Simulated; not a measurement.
# Nb5O: from a guess to a relaxed structure

Aim: relax a trial structure of Nb5O and see where it ends.

Program: an electronic-structure code. Level of theory: DFT PBE, scalar-relativistic, plane waves, PAW. These are calculated values, not measurements.

1 further run of the same task is left out (set aside as unsound or not needed).

**1. The starting structure**

Symmetry: F-43m, No. 216, cubic system. The conventional cell has a = 6.965 Å, b = 6.965 Å, c = 6.965 Å, α = 90.00°, β = 90.00°, γ = 90.00°. Nb (site symmetry -43m) has 12 Nb at 2.89 Å and 4 O at 3.02 Å as nearest neighbours. Nb (site symmetry 3m) is surrounded by 9 Nb at 2.44 to 2.89 Å and 3 O at 2.89 Å. O (site symmetry -43m) has 16 Nb at 2.89 to 3.02 Å as nearest neighbours.

Coordinates:

```cif
data_structure
_symmetry_space_group_name_H-M 'P 1'
_symmetry_Int_Tables_number 1
_cell_length_a 4.9251
_cell_length_b 4.9251
_cell_length_c 4.9251
_cell_angle_alpha 60.000
_cell_angle_beta 60.000
_cell_angle_gamma 60.000
_cell_volume 84.47
loop_
_atom_site_label
_atom_site_type_symbol
_atom_site_fract_x
_atom_site_fract_y
_atom_site_fract_z
_atom_site_occupancy
Nb1 Nb 0.25000 0.25000 0.25000 1
Nb2 Nb 0.62377 0.12868 0.62377 1
Nb3 Nb 0.62377 0.62377 0.12868 1
Nb4 Nb 0.62377 0.62377 0.62377 1
Nb5 Nb 0.12868 0.62377 0.62377 1
O1 O 0.00000 0.00000 0.00000 1
```

Recipe of the guess: species swapped into a database cell of TbCu5 (F-43m, No. 216), with O on the Tb sites and Nb on the Cu sites. Lengths come from tabulated atomic sizes and are only a guess.

**2. Probe: one point on a coarse mesh**

File input.yaml:

```yaml
crystal:
  lattice:
    - [0.0, 3.48256061, 3.48256061]
    - [3.48256061, 0.0, 3.48256061]
    - [3.48256061, 3.48256061, 0.0]
  atoms:
    - { symbol: Nb, position: [0.25, 0.25, 0.25] }
    - { symbol: Nb, position: [0.62377221, 0.12868336, 0.62377221] }
    - { symbol: Nb, position: [0.62377221, 0.62377221, 0.12868336] }
    - { symbol: Nb, position: [0.62377221, 0.62377221, 0.62377221] }
    - { symbol: Nb, position: [0.12868336, 0.62377221, 0.62377221] }
    - { symbol: O, position: [0.0, 0.0, 0.0] }
basis:
  ecutwfc: 420
kpoints:
  mp_grid: { grid: [4, 4, 4] }
hamiltonian:
  xc: pbe
scf:
  occupations: { method: gaussian, width: 0.1 }
  lower_state_search: "off"
output:
  forces: true
  stress: true
  eigenvalues: true
```

Run with:

```bash
$ dft run input.yaml --threads 1 --pin off --max-ram 2560MiB --backend cpu --events-out ev --progress --plain --runs-dir out
```

The log of the run (excerpt; [...] marks lines left out):

```text
[...]
SCF converged after 7 iterations
Free energy (F): -23318.297644 eV
[...]
E sigma→0 (E₀):  -23318.288561 eV
Entropy (-TS):   -0.018165 eV (-3.028 meV/atom)
Fermi energy:    20.372182 eV
[...]
--- Forces (eV/Å), atoms counted from 1 ---
  atom   1  Nb    -0.00000000    -0.00000000    -0.00000000
  atom   2  Nb    -0.75657513     0.75657513    -0.75657513
  atom   3  Nb    -0.75657513    -0.75657513     0.75657513
  atom   4  Nb     0.75657513     0.75657513     0.75657513
  atom   5  Nb     0.75657513    -0.75657513    -0.75657513
  atom   6  O      0.00000000    -0.00000000    -0.00000000
[...]
--- Stress (GPa, compression-positive) ---
       50.268227      -0.000000       0.000000
        0.000000      50.268227      -0.000000
        0.000000      -0.000000      50.268227
  P = ⅓ Tr σ = 50.2682 GPa (502.682 kbar)
--- Band table (eV; the first three rows and the last of 8) ---
[...]
```

Wall time 3 s (1 thread of Arm Neoverse V1, shared host); peak memory 0.3 GiB.

Read-out: pressure 50.3 GPa, largest force 1.31 eV/Å, gap on this mesh none (metal). A cheap, loose relaxation comes first.

**3. Coarse relaxation**

input.yaml, as its differences from that of step 2:

```diff
@@ -25 +25,6 @@
   eigenvalues: true
+relax:
+  adjacent_minimum: "off"
+  f_tol: 0.04
+  max_steps: 70
+  cell: { stress_tol: 0.4 }
```

Run with:

```bash
$ dft run input.yaml --threads 1 --pin off --max-ram 2560MiB --backend cpu --events-out ev --progress --plain --runs-dir out
```

The log of the run:

```text
Warning: RAYON_NUM_THREADS=1 ignored (pool sized by the plan → 1); use --threads N
Engine: dft, aarch64-unknown-linux-gnu
Pseudopotentials: kind: paw
Pseudopotential: Nb, paw, valence charge 13, recommended cutoff 420 eV (normal), Nb.paw
Pseudopotential: O, paw, valence charge 6, recommended cutoff 420 eV (normal), O.paw
Functional definition: PBE
  parameter kappa = 0.804
  parameter beta = 0.06672455060314922
  exchange = pbe_x(kappa = kappa, mu = beta*pi^2/3)
  correlation = pbe_c(beta = beta)
Crystal: 6 atoms, lattice volume = 84.475 Å³
Basis set: ecut = 420 eV, 1639 PW (Γ), exchange–correlation on 72×72×72 points (8 copies of the dense FFT grid, shifted against one another)
Bands: 43, of which v1, the nominal top of the filled ones, is band 36 counted from 1 (35 counted from 0)
Symmetry: 24 space group operations
Space group: F-43m (ITA 216), of the structure as read, at distance tolerance 4.4e-5 Å
k-points: 8 of 64 (time reversal used)
Non-local potential: Nb, projectors of the file, l = 0: 3, l = 1: 2, l = 2: 2, l = 3: 1
Non-local potential: O, projectors of the file, l = 0: 2, l = 1: 2, l = 2: 1
PAW form: soft (Blöchl's): semilocal exchange-correlation on the pseudo side does not see the compensation charge
PAW one-centre angular grid: Nb, 590 points (default); XC on 64 Gauss nodes
PAW one-centre angular grid: O, 110 points (default); XC on 64 Gauss nodes
Initial density: superposition of atomic densities (neutral atoms: chi_scale 0, normalization atom), corrected by the library's trained network
Initial wavefunctions: pseudopotential atomic-orbital guess
Functional: x = pbe(κ = 0.804, μ = 0.2195149727645171), c = pbe(β = 0.06672455060314922)
SCF iter   1: F=—  HF=-23318.387117 eV  |F-HF|=—  |Δ(HF+E_count)|=         —  Δρ=2.55e-2  dr2=6.57e-1  ethr=1.77e-3  ⟨swp⟩=5.9  Hψ=1342  notcnv=0
preconditioner: auto → Kerker (q_TF=auto, 2.650 Å⁻¹)  [metal: Δε(μ)=0.077 eV  Ē_g=5.362 eV  σ=0.100 eV  W_gap=0.39  n_scr=26 (ndim 8)  ℏωp=22.5 eV  f_vac=0.000  D(μ)=3.35/eV (n_scr^D=26)]
SCF iter   2: F=—  HF=-23318.316399 eV  |F-HF|=—  |Δ(HF+E_count)|=   7.07e-2  Δρ=1.08e-2  dr2=1.31e-1  ethr=9.25e-4  ⟨swp⟩=2.0  Hψ=440  notcnv=0  defer=4
SCF iter   3: F=—  HF=-23318.297967 eV  |F-HF|=—  |Δ(HF+E_count)|=   1.84e-2  Δρ=1.59e-3  dr2=2.39e-3  ethr=1.84e-4  ⟨swp⟩=2.0  Hψ=439  notcnv=0  defer=4
SCF iter   4: F=—  HF=-23318.297663 eV  |F-HF|=—  |Δ(HF+E_count)|=   3.04e-4  Δρ=2.97e-4  dr2=6.75e-5  ethr=3.36e-6  ⟨swp⟩=2.0  Hψ=435  notcnv=0  defer=4
SCF iter   5: F=—  HF=-23318.297645 eV  |F-HF|=—  |Δ(HF+E_count)|=   1.81e-5  Δρ=6.95e-5  dr2=8.30e-6  ethr=9.51e-8  ⟨swp⟩=2.0  Hψ=461  notcnv=0  defer=5
SCF iter   6: F=—  HF=-23318.297644 eV  |F-HF|=—  |Δ(HF+E_count)|=   7.46e-7  Δρ=1.50e-5  dr2=3.12e-7  ethr=1.17e-8  ⟨swp⟩=2.0  Hψ=416  notcnv=0  defer=5
SCF iter   7: F=-23318.297644 eV  HF=-23318.297644 eV  |F-HF|=7.19e-9  |Δ(HF+E_count)|=   1.93e-8  Δρ=3.47e-6  dr2=1.44e-8  ethr=1.41e-10  ⟨swp⟩=9.4  Hψ=1293  notcnv=0
SCF 1 converged in 7 iterations: F = -23318.297644 eV  dr2 = 1.44e-8
relax step   1: F+E_penalty+E_count = -23318.29764404 eV  Δ(F+E_penalty+E_count) = +0.000e0 eV  max|allowed force component| = 7.566e-1 eV/Å  Δτ_max = 0.0000 Å  P = +50.268 GPa  Ω = 84.475 Å³  (7 SCF iters, dr2 threshold 1.00e-7 eV, accepted)
Crystal: 6 atoms, lattice volume = 97.453 Å³
Basis set: ecut = 420 eV, 1917 PW (Γ), exchange–correlation on 72×72×72 points (8 copies of the dense FFT grid, shifted against one another)
Initial density: handed on by an earlier stage of this run
Initial wavefunctions: those handed on with the density
SCF iter   1: F=—  HF=-23321.279255 eV  |F-HF|=—  |Δ(HF+E_count)|=         —  Δρ=3.83e-2  dr2=2.82e0  ethr=3.10e-3  ⟨swp⟩=8.0  Hψ=1226  notcnv=0
preconditioner: auto → Kerker (q_TF=auto, 2.588 Å⁻¹)  [metal: Δε(μ)=0.057 eV  Ē_g=4.917 eV  σ=0.100 eV  W_gap=0.31  n_scr=26 (ndim 8)  ℏωp=20.9 eV  f_vac=0.000  D(μ)=11.24/eV (n_scr^D=168)]
SCF iter   2: F=—  HF=-23320.998532 eV  |F-HF|=—  |Δ(HF+E_count)|=   2.81e-1  Δρ=1.70e-2  dr2=7.89e-1  ethr=3.10e-3  ⟨swp⟩=2.0  Hψ=435  notcnv=0  defer=1
SCF iter   3: F=—  HF=-23320.867639 eV  |F-HF|=—  |Δ(HF+E_count)|=   1.31e-1  Δρ=3.95e-3  dr2=2.84e-2  ethr=1.11e-3  ⟨swp⟩=2.0  Hψ=412  notcnv=0  defer=5
SCF iter   4: F=—  HF=-23320.859347 eV  |F-HF|=—  |Δ(HF+E_count)|=   8.29e-3  Δρ=1.18e-3  dr2=3.20e-3  ethr=4.01e-5  ⟨swp⟩=2.0  Hψ=519  notcnv=0  defer=8
SCF iter   5: F=—  HF=-23320.858995 eV  |F-HF|=—  |Δ(HF+E_count)|=   3.52e-4  Δρ=4.70e-4  dr2=4.21e-4  ethr=4.50e-6  ⟨swp⟩=2.0  Hψ=444  notcnv=0  defer=8
SCF iter   6: F=—  HF=-23320.858958 eV  |F-HF|=—  |Δ(HF+E_count)|=   3.75e-5  Δρ=7.63e-5  dr2=9.91e-6  ethr=5.93e-7  ⟨swp⟩=1.8  Hψ=357  notcnv=0  defer=8
SCF iter   7: F=-23320.858957 eV  HF=-23320.858957 eV  |F-HF|=1.89e-7  |Δ(HF+E_count)|=   5.00e-7  Δρ=1.26e-5  dr2=2.60e-7  ethr=8.45e-10  ⟨swp⟩=7.8  Hψ=1453  notcnv=0
SCF 2 converged in 7 iterations: F = -23320.858957 eV  dr2 = 2.60e-7
relax step   2: F+E_penalty+E_count = -23320.85895699 eV  Δ(F+E_penalty+E_count) = -2.561e0 eV  max|allowed force component| = 9.260e-2 eV/Å  Δτ_max = 0.0120 Å  P = +16.930 GPa  Ω = 97.453 Å³  energy of the carried Pulay correction = -1.460e-2 eV  (7 SCF iters, dr2 threshold 6.00e-7 eV, accepted)
Crystal: 6 atoms, lattice volume = 105.757 Å³
Basis set: ecut = 420 eV, 2085 PW (Γ), exchange–correlation on 72×72×72 points (8 copies of the dense FFT grid, shifted against one another)
iter 1 solved again at ethr=1.37e-3 eV; its pass at ethr=3.10e-3 eV (dr2=9.70e-1 eV) is discarded
SCF iter   1: F=—  HF=-23321.524465 eV  |F-HF|=—  |Δ(HF+E_count)|=         —  Δρ=2.23e-2  dr2=9.69e-1  ethr=1.37e-3  ⟨swp⟩=1.0  Hψ=1578  notcnv=0
preconditioner: auto → Kerker (q_TF=auto, 2.553 Å⁻¹)  [metal: Δε(μ)=0.076 eV  Ē_g=4.502 eV  σ=0.100 eV  W_gap=0.41  n_scr=26 (ndim 8)  ℏωp=20.1 eV  f_vac=0.000  D(μ)=12.28/eV (n_scr^D=168)]
SCF iter   2: F=—  HF=-23321.440580 eV  |F-HF|=—  |Δ(HF+E_count)|=   8.39e-2  Δρ=9.81e-3  dr2=2.56e-1  ethr=1.37e-3  ⟨swp⟩=1.8  Hψ=359  notcnv=0
SCF iter   3: F=—  HF=-23321.404077 eV  |F-HF|=—  |Δ(HF+E_count)|=   3.65e-2  Δρ=1.85e-3  dr2=8.78e-3  ethr=3.61e-4  ⟨swp⟩=1.0  Hψ=392  notcnv=0
SCF iter   4: F=—  HF=-23321.401595 eV  |F-HF|=—  |Δ(HF+E_count)|=   2.48e-3  Δρ=5.47e-4  dr2=5.38e-4  ethr=1.24e-5  ⟨swp⟩=2.0  Hψ=471  notcnv=0
SCF iter   5: F=—  HF=-23321.401548 eV  |F-HF|=—  |Δ(HF+E_count)|=   4.73e-5  Δρ=9.85e-5  dr2=1.38e-5  ethr=7.58e-7  ⟨swp⟩=2.0  Hψ=458  notcnv=0
SCF iter   6: F=-23321.401549 eV  HF=-23321.401549 eV  |F-HF|=1.70e-8  |Δ(HF+E_count)|=   1.13e-6  Δρ=1.55e-5  dr2=2.34e-7  ethr=8.45e-10  ⟨swp⟩=7.2  Hψ=1451  notcnv=0
SCF 3 converged in 6 iterations: F = -23321.401549 eV  dr2 = 2.34e-7
relax step   3: F+E_penalty+E_count = -23321.40154917 eV  Δ(F+E_penalty+E_count) = -5.426e-1 eV  max|allowed force component| = 3.139e-1 eV/Å  Δτ_max = 0.0036 Å  P = +4.452 GPa  Ω = 105.757 Å³  energy of the carried Pulay correction = -2.290e-2 eV  (6 SCF iters, dr2 threshold 6.00e-7 eV, accepted)
[... 11 lines left out ...]
relax step   4: F+E_penalty+E_count = -23321.46617528 eV  Δ(F+E_penalty+E_count) = -6.463e-2 eV  max|allowed force component| = 1.880e-1 eV/Å  Δτ_max = 0.0109 Å  P = -0.268 GPa  Ω = 109.449 Å³  energy of the carried Pulay correction = -2.637e-2 eV  (6 SCF iters, dr2 threshold 6.00e-7 eV, accepted)
[... 11 lines left out ...]
relax step   5: F+E_penalty+E_count = -23321.47159566 eV  Δ(F+E_penalty+E_count) = -5.420e-3 eV  max|allowed force component| = 8.176e-2 eV/Å  Δτ_max = 0.0057 Å  P = -0.301 GPa  Ω = 109.587 Å³  energy of the carried Pulay correction = -2.650e-2 eV  (6 SCF iters, dr2 threshold 6.00e-7 eV, accepted)
[... 11 lines left out ...]
relax step   6: F+E_penalty+E_count = -23321.47306555 eV  Δ(F+E_penalty+E_count) = -1.470e-3 eV  max|allowed force component| = 3.822e-3 eV/Å  Δτ_max = 0.0040 Å  P = -0.001 GPa  Ω = 109.443 Å³  energy of the carried Pulay correction = -2.636e-2 eV  (6 SCF iters, dr2 threshold 4.18e-7 eV, accepted)
[... 10 lines left out ...]
relax step   7: F+E_penalty+E_count = -23321.56230242 eV  Δ(F+E_penalty+E_count) = -8.924e-2 eV  max|allowed force component| = 3.153e-3 eV/Å  Δτ_max = 0.0000 Å  P = +1.020 GPa  Ω = 109.443 Å³  stress off target by 1.02e0 GPa  SCF on the basis re-selected at this cell (its energy is not comparable with the rows above)  (6 SCF iters)
[... 12 lines left out ...]
relax step   8: F+E_penalty+E_count = -23321.56430272 eV  Δ(F+E_penalty+E_count) = -2.000e-3 eV  max|allowed force component| = 7.351e-4 eV/Å  Δτ_max = 0.0009 Å  P = +0.087 GPa  Ω = 110.252 Å³  energy of the carried Pulay correction = -7.638e-4 eV  (6 SCF iters, dr2 threshold 6.00e-7 eV, accepted)
iter 1 solved again at ethr=4.25e-8 eV; its pass at ethr=3.10e-3 eV (dr2=3.02e-5 eV) is discarded
SCF iter   1: F=—  HF=-23321.565241 eV  |F-HF|=—  |Δ(HF+E_count)|=         —  Δρ=4.84e-5  dr2=3.82e-7  ethr=4.25e-8  ⟨swp⟩=3.8  Hψ=2228  notcnv=0
preconditioner: auto → Kerker (q_TF=auto, 2.535 Å⁻¹)  [metal: Δε(μ)=0.087 eV  Ē_g=4.272 eV  σ=0.100 eV  W_gap=0.46  n_scr=26 (ndim 8)  ℏωp=19.7 eV  f_vac=0.000  D(μ)=8.50/eV (n_scr^D=112)]
SCF iter   2: F=—  HF=-23321.565260 eV  |F-HF|=—  |Δ(HF+E_count)|=   1.89e-5  Δρ=2.36e-5  dr2=5.80e-8  ethr=5.38e-10  ⟨swp⟩=2.0  Hψ=454  notcnv=0
iter 3 did not close the SCF: its close was put off for the readings that it lacked (scf_convergence_deferred on its scf_iter line)
SCF iter   3: F=-23321.565261 eV  HF=-23321.565261 eV  |F-HF|=1.26e-8  |Δ(HF+E_count)|=   1.10e-6  Δρ=3.21e-6  dr2=3.62e-9  ethr=8.16e-11  ⟨swp⟩=2.0  Hψ=463  notcnv=0
iter 4 did not close the SCF: its close was put off for the readings that it lacked (scf_convergence_deferred on its scf_iter line)
SCF iter   4: F=-23321.565261 eV  HF=-23321.565261 eV  |F-HF|=7.28e-12  |Δ(HF+E_count)|=   1.45e-8  Δρ=1.95e-7  dr2=4.20e-11  ethr=5.10e-12  ⟨swp⟩=2.0  Hψ=451  notcnv=0
iter 5 did not close the SCF: its close was put off for the readings that it lacked (scf_convergence_deferred on its scf_iter line)
SCF iter   5: F=-23321.565261 eV  HF=-23321.565261 eV  |F-HF|=7.28e-12  |Δ(HF+E_count)|=  7.28e-12  Δρ=5.87e-8  dr2=3.70e-12  ethr=1.00e-12  ⟨swp⟩=1.0  Hψ=344  notcnv=0
iter 6 did not close the SCF: its close was put off for the readings that it lacked (scf_convergence_deferred on its scf_iter line)
SCF iter   6: F=-23321.565261 eV  HF=-23321.565261 eV  |F-HF|=0.00e0  |Δ(HF+E_count)|=  3.64e-12  Δρ=2.10e-8  dr2=4.86e-13  ethr=1.00e-12  ⟨swp⟩=1.0  Hψ=344  notcnv=0
SCF iter   7: F=-23321.565261 eV  HF=-23321.565261 eV  |F-HF|=0.00e0  |Δ(HF+E_count)|=  3.64e-12  Δρ=4.72e-9  dr2=4.93e-14  ethr=1.00e-12  ⟨swp⟩=1.2  Hψ=748  notcnv=0
SCF 9 converged in 7 iterations: F = -23321.565261 eV  dr2 = 4.93e-14
relax step   9: F+E_penalty+E_count = -23321.56526109 eV  Δ(F+E_penalty+E_count) = -9.584e-4 eV  max|allowed force component| = 7.222e-4 eV/Å  Δτ_max = 0.0000 Å  P = +0.087 GPa  Ω = 110.252 Å³  stress off target by 8.73e-2 GPa  SCF on the basis re-selected at this cell (its energy is not comparable with the rows above)  (7 SCF iters)
basis re-selected at this cell: Δ(F+E_penalty+E_count) = -9.584e-4 eV, ΔP = +0.000 GPa vs the last step (what re-selecting the basis moved, of the pressure what is left beyond the Pulay correction that the steps carried, after the strain that the cell walked since its last selection, with what the two solves' SCF thresholds leave and, on support functions, any second-order correction that the steps lacked; it is no measure of the basis error at this ecutwfc). This SCF's stress stands 8.73e-2 GPa from its target on what of the cell is left free (relax.cell.stress_tol is 4.00e-1 GPa) and its largest allowed force component is 7.22e-4 eV/Å (relax.f_tol is 4.00e-2 eV/Å): within both
SCF converged after 7 iterations
Free energy (F): -23321.565261 eV
Harris-Foulkes:  -23321.565261 eV  (|F-HF|=0.00e0)
Internal energy: -23321.522755 eV  (E = F + TS)
E sigma→0 (E₀):  -23321.544008 eV
Entropy (-TS):   -0.042506 eV (-7.084 meV/atom)
Fermi energy:    14.772165 eV
--- Per-component energies (eV) ---
  E_band       = -514.371936
  E_kinetic    = 2143.260785
  E_local      = -4492.773785  (includes V_loc(G=0)·N_el)
  E_nonlocal   = 653.755932
  E_hartree    = 1454.622354
  E_xc         = -947.696672
  E_vxc        = -1153.780423  (∫ρ·V_xc dr)
  E_paw        = -15524.847661  (= ΣΔE_a)
  E_vpaw       = -574.081362  (= ΣTr[D̂ρ^β])
  E_aug_tail   = 0.002208  (compensation charges beyond the density's cutoff)
  E_ewald      = -6607.845917
  E_smearing   = -0.042506  (= −TS)
  E_closure    = -0.000000  (closes the sum)
  Σ components = -23321.565261   (vs F -23321.565261, Δ=0.00e0)
--- Forces (eV/Å), atoms counted from 1 ---
  atom   1  Nb     0.00000000    -0.00000000    -0.00000000
  atom   2  Nb    -0.00072222     0.00072222    -0.00072222
  atom   3  Nb    -0.00072222    -0.00072222     0.00072222
  atom   4  Nb     0.00072222     0.00072222     0.00072222
  atom   5  Nb     0.00072222    -0.00072222    -0.00072222
  atom   6  O      0.00000000    -0.00000000    -0.00000000
  max |Σ_I F_I| component: 1.23e-16 eV/Å
--- Stress (GPa, compression-positive) ---
        0.087331       0.000000       0.000000
        0.000000       0.087331       0.000000
        0.000000      -0.000000       0.087331
  P = ⅓ Tr σ = 0.0873 GPa (0.873 kbar)
--- Band table (eV; the first three rows and the last of 8) ---
  k-point 0: bands = ["-40.2033", "-40.0191", "-39.6128", "-39.6128", "-39.6128", "-17.5301", "-16.5901", "-16.5901", "-16.5901", "-16.1804", "-16.1804", "-16.1289", "-16.1289", "-16.1289", "-15.3308", "-15.3308", "-15.3308", "-15.0082", "-15.0082", "-15.0082", "-2.1463", "9.3103", "10.5924", "11.0606", "11.0606", "11.0606", "11.5467", "11.5467", "11.5467", "12.8539", "12.8539", "13.9942", "13.9942", "13.9942", "14.8978", "14.8978", "15.5838", "15.5838", "15.5838", "17.7710", "17.7710", "17.7710", "18.2932"]
  k-point 1: bands = ["-40.1968", "-39.9852", "-39.6567", "-39.6130", "-39.6130", "-17.3425", "-16.5251", "-16.5251", "-16.4991", "-16.1907", "-16.1907", "-16.1481", "-16.0417", "-16.0417", "-15.4593", "-15.4593", "-15.3306", "-15.3287", "-15.0422", "-15.0422", "-2.1361", "9.8132", "10.4399", "11.2432", "11.2432", "11.6078", "11.9620", "11.9620", "12.2495", "13.1349", "13.1349", "13.5662", "13.6960", "13.6960", "14.9231", "14.9231", "15.1840", "15.7102", "15.7102", "16.8416", "17.2458", "17.2458", "17.6556"]
  k-point 2: bands = ["-40.1914", "-39.9360", "-39.7148", "-39.6132", "-39.6132", "-17.1370", "-16.4844", "-16.4844", "-16.2341", "-16.1257", "-16.1257", "-16.1238", "-15.8932", "-15.8932", "-15.8835", "-15.7120", "-15.7120", "-15.3304", "-15.0642", "-15.0642", "-2.1268", "10.2349", "10.7269", "11.4693", "11.4693", "11.9747", "12.3748", "12.3748", "13.1692", "13.1848", "13.1848", "13.7856", "14.0059", "14.0059", "14.4092", "14.8407", "14.8407", "14.8533", "15.8657", "15.8657", "16.4729", "16.4729", "17.5109"]
  k-point 7: bands = ["-40.1896", "-39.8687", "-39.7863", "-39.6136", "-39.6130", "-16.7514", "-16.5928", "-16.3881", "-16.2506", "-16.2424", "-16.2370", "-16.0928", "-15.8975", "-15.8911", "-15.7996", "-15.7417", "-15.5069", "-15.5033", "-15.2223", "-15.2180", "-2.1215", "11.0091", "11.1878", "11.3793", "12.1690", "12.2905", "12.2963", "12.5400", "12.9639", "13.1705", "13.2286", "13.3169", "13.5417", "14.0304", "14.5827", "14.9076", "14.9732", "15.3725", "15.5422", "15.7066", "15.9028", "16.3606", "16.4181"]
--- Relaxed structure (7 steps of the walk, 7 accepted, 2 SCFs on fresh bases) ---
  F+E_penalty+E_count = -23321.56526109 eV   max|allowed force component| = 7.222e-4 eV/Å   (the final SCF, on the basis selected at the relaxed cell)
  cell:  # Å, volume = 110.2518 Å³
    - [1.7300091007607362e-33, 3.8058520808799066, 3.8058520808799066]
    - [3.8058520808799066, -1.6890527456219558e-33, 3.8058520808799066]
    - [3.8058520808799066, 3.8058520808799066, -3.332309455137824e-33]
  atoms:
    - { symbol: Nb, position: [0.24999999999999997, 0.24999999999999997, 0.24999999999999997] }
    - { symbol: Nb, position: [0.6226878213981998, 0.13193653580540055, 0.6226878213981999] }
    - { symbol: Nb, position: [0.6226878213981998, 0.6226878213981998, 0.13193653580540055] }
    - { symbol: Nb, position: [0.6226878213981998, 0.6226878213981998, 0.6226878213981998] }
    - { symbol: Nb, position: [0.13193653580540055, 0.6226878213981998, 0.6226878213981999] }
    - { symbol: O, position: [-5.196906218193861e-17, -5.188604264209218e-17, -5.2301140341324274e-17] }
```

It took 32 s on 1 thread of Arm Neoverse V1, shared host; peak memory 0.33 GiB.

Step by step:

```csv
step,energy from step 1 (eV/cell),largest force component (eV/Å),pressure (GPa),volume (Å³)
1,0.0000,0.7566,50.27,84.47
2,-2.5613,0.0926,16.93,97.45
3,-3.1039,0.3139,4.45,105.76
4,-3.1685,0.1880,-0.27,109.45
5,-3.1740,0.0818,-0.30,109.59
6,-3.1754,0.0038,0.00,109.44
7,-3.2647,0.0032,1.02,109.44
8,-3.2667,0.0007,0.09,110.25
9,-3.2676,0.0007,0.09,110.25
```

Step 1 is the start. Steps 7, 9 each repeat the geometry before them on a plane-wave basis chosen anew, so the energy can jump there without any move.

Lengths and angles in the start's conventional setting:

|  | before | after | change |
| --- | --- | --- | --- |
| a (Å) | 6.965 | 7.612 | +9.3 % |
| b (Å) | 6.965 | 7.612 | +9.3 % |
| c (Å) | 6.965 | 7.612 | +9.3 % |
| volume (Å³/atom) | 14.08 | 18.38 | +30.5 % |
| shortest distance (Å) | 2.438 | 2.641 | +8.3 % |
| space group (0.01 Å) | F-43m | F-43m | same |

Forces and stress were held to the start's 24 operations: a distortion of lower symmetry was not tested.

(Part 1 of 2 ends here.)
